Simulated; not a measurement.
# AlNi2: the cost of one run

Computed with an electronic-structure code (DFT PBE, scalar-relativistic, plane waves, PAW, unless a step's input says otherwise).

2 further runs of the same task are left out: 2 that didn't finish.

**1. The starting structure**

It takes space group P-3m1 (No. 164, trigonal). Conventional cell: a = 3.974 Å, b = 3.974 Å, c = 4.904 Å, α = 90.00°, β = 90.00°, γ = 120.00°. Al (site symmetry 3m) has 8 Ni at 2.37 to 2.48 Å as nearest neighbours. Ni (site symmetry 3m) has 5 Al at 2.37 to 2.48 Å and 3 Ni at 2.47 Å as nearest neighbours. Ni (site symmetry -3m) is surrounded by 8 Ni at 2.45 to 2.47 Å and 6 Al at 2.75 Å. Ni (site symmetry -3m) is surrounded by 8 Ni at 2.45 to 2.77 Å and 6 Al at 2.48 Å.

Structure file:

```
Al Ni
1.0
     3.97400    0.00000    0.00000
    -1.98700    3.44159    0.00000
     0.00000    0.00000    4.90426
Al Ni
2 4
Direct
  0.33333 0.66667 0.18987
  0.66667 0.33333 0.81013
  0.33333 0.66667 0.68511
  0.66667 0.33333 0.31489
  0.00000 0.00000 0.50000
  0.00000 0.00000 0.00000
```

The structure comes from the Materials Project (structure only).

**2. A change within a subgroup**

The change: strain xx, yy, zz, yz, xz, xy = +2.6, +2.6, +4.1, +0.0, +0.0, +0.0 %; atoms moved by 0.10 Å root mean square, at most 0.17 Å.

File input.yaml:

```yaml
crystal:
  lattice:
    - [4.0771681427, 0.0, 0.0]
    - [-2.0385840714, 3.5309311871, 0.0]
    - [0.0, 0.0, 5.1051372613]
  atoms:
    - { symbol: Al, position: [0.3333333333, 0.6666666667, 0.1779627366] }
    - { symbol: Al, position: [0.6666666667, 0.3333333333, 0.8159731986] }
    - { symbol: Ni, position: [0.3333333333, 0.6666666667, 0.7146902043] }
    - { symbol: Ni, position: [0.6666666667, 0.3333333333, 0.3114555653] }
    - { symbol: Ni, position: [0.0, 0.0, 0.51475967] }
    - { symbol: Ni, position: [0.0, 0.0, -0.0348413748] }
basis:
  ecutwfc: 420
kpoints:
  mp_grid: { grid: [9, 9, 6] }
hamiltonian:
  xc: pbe
scf:
  occupations: { method: gaussian, width: 0.1 }
output:
  forces: true
  stress: true
  eigenvalues: true
  populations: true
```

On the command line:

```sh
> dft run input.yaml --threads 1 --pin off --max-ram 2560MiB --backend cpu --events-out ev --progress --plain --runs-dir out
```

What time and memory should one allow on 1 thread of an x86-64 CPU, shared host?

About 15 s, with a peak of 0.49 GiB.
